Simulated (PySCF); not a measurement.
# SeO2 (selenium dioxide): BLYP/def2-TZVPP

Aim: the vertical singlet–triplet gap of SeO2 (selenium dioxide) at BLYP/def2-TZVPP, from 2 runs. 

Program for the calculation: PySCF 2.14.0.

1 further run of the same task is left out (set aside as unsound or not needed).

**Measured values to compare with.**

NIST CCCBDB quotes, for the gas: dipole moment 2.62 D.

How close the calculation comes is told below.

## (1) Starting point

SeO2 has 3 atoms, charge 0, and is taken as a singlet. SMILES: `O=[Se]=O`. Geometry: relaxed at PBE0-D4/def2-TZVP.

Bond lengths: O1–Se2 1.599 Å, Se2–O3 1.599 Å. Angles: O1–Se2–O3 113.8°.

## (2) A single-point energy at BLYP/def2-TZVPP

input.py

```python
from pyscf import gto, dft

mol = gto.M(
    atom='''
O        0.450000      -1.291360       0.094840
Se      -0.515880      -0.067700      -0.261270
O        0.065880       1.359070       0.166440
''',
    charge=0,
    verbose=3,
    basis='def2-tzvpp',
    max_memory=1860,
)

mf = dft.RKS(mol)
mf.xc = 'blyp'
mf.conv_tol = 1e-10
mf.grids.level = 5
mf.kernel()
if not mf.converged:
    mf = mf.newton().run(mf.mo_coeff, mf.mo_occ)

energy = mf.e_tot
print('E(%s) = %.9f' % ('BLYP', energy))
```

Launch:

```console
OMP_NUM_THREADS=1 python input.py
```

Output:

```text
converged SCF energy = -2552.04801675616
E(BLYP) = -2552.048016756
```

It took 15 s on 1 thread of Arm Neoverse V1, shared host; peak memory 0.57 GiB.

## (3) The triplet at the same level

mol.xyz

```xyz
3
O2Se
O      0.450000    -1.291360     0.094840
Se    -0.515880    -0.067700    -0.261270
O      0.065880     1.359070     0.166440
```

job.py

```python
from pyscf import gto, dft

mol = gto.M(
    atom='mol.xyz',
    verbose=4,
    spin=2,
    basis='def2-tzvpp',
    charge=0,
    max_memory=1860,
)

myscf = dft.UKS(mol)
myscf.xc = 'blyp'
myscf.grids.level = 5
myscf.conv_tol = 1e-10
myscf.kernel()
if not myscf.converged:
    myscf = myscf.newton().run(myscf.mo_coeff, myscf.mo_occ)

e_final = myscf.e_tot
print('E = %.10f Eh' % e_final)
```

Launch:

```console
OMP_NUM_THREADS=1 python job.py
```

Output:

```text
PySCF version 2.14.0

[INPUT] num. atoms = 3
[INPUT] num. electrons = 50
[INPUT] charge = 0
[INPUT] spin (= nelec alpha-beta = 2S) = 2
[INPUT] symmetry False subgroup None
[INPUT] Mole.unit = angstrom
[INPUT] Symbol           X                Y                Z      unit          X                Y                Z       unit  Magmom
[INPUT]  1 O      0.450000000000  -1.291360000000   0.094840000000 AA    0.850376756054  -2.440316728218   0.179221625654 Bohr   0.0
[INPUT]  2 Se    -0.515880000000  -0.067700000000  -0.261270000000 AA   -0.974871913141  -0.127934458633  -0.493728744565 Bohr   0.0
[INPUT]  3 O      0.065880000000   1.359070000000   0.166440000000 AA    0.124495157086   2.568270084113   0.314526016173 Bohr   0.0

nuclear repulsion = 192.664803130681
number of shells = 38
number of NR pGTOs = 195
number of NR cGTOs = 110
basis = def2-tzvpp
ecp = {}

[... 36 lines left out ...]
[... the frontier-level lines of each cycle are left out ...]
[... 11 lines left out ...]
[... 11 lines left out ...]
[... 11 lines left out ...]
[... 11 lines left out ...]
[... 5 lines left out ...]

cycle= 10 E= -2551.9575913405  delta_E= -3.08e-08  |g|= 7.59e-05  |ddm|= 0.000237


cycle= 11 E= -2551.95759134327  delta_E= -2.77e-09  |g|= 1.39e-05  |ddm|= 8.31e-05


cycle= 12 E= -2551.95759134337  delta_E= -9.28e-11  |g|= 3.78e-06  |ddm|= 1.44e-05


Extra cycle  E= -2551.95759134322  delta_E= 1.43e-10  |g|= 1.73e-05  |ddm|= 1.59e-05
converged SCF energy = -2551.95759134322  <S^2> = 2.0070037  2S+1 = 3.0046655
E = -2551.9575913432 Eh
```

It took 26 s on 1 thread of Arm Neoverse V1, shared host; peak memory 0.59 GiB.

## (4) What came out

At BLYP/def2-TZVPP:

| quantity | value |
| --- | --- |
| singlet: total energy | -2552.04802 Eh |
| singlet: dipole moment | 2.66 D |
| singlet: HOMO energy | -7.46 eV |
| singlet: LUMO energy | -4.71 eV |
| singlet: HOMO–LUMO gap | 2.76 eV |
| triplet: total energy | -2551.95759 Eh |
| triplet: dipole moment | 1.85 D |
| triplet: HOMO energy (highest over α and β) | -5.03 eV |
| triplet: ⟨S²⟩ | 2.007 |
| vertical energy of the triplet above the singlet | 2.461 eV |

**Reading.** At this shape the triplet lies 2.46 eV (237 kJ/mol) above the singlet. At BLYP/def2-TZVPP: The measured dipole moment is 2.62 D (NIST CCCBDB); the computed value is 0.04 D (1.5 %) too high. Mulliken charges (triplet) run from -0.37 on O1 to +0.73 on Se2; they depend strongly on the basis.
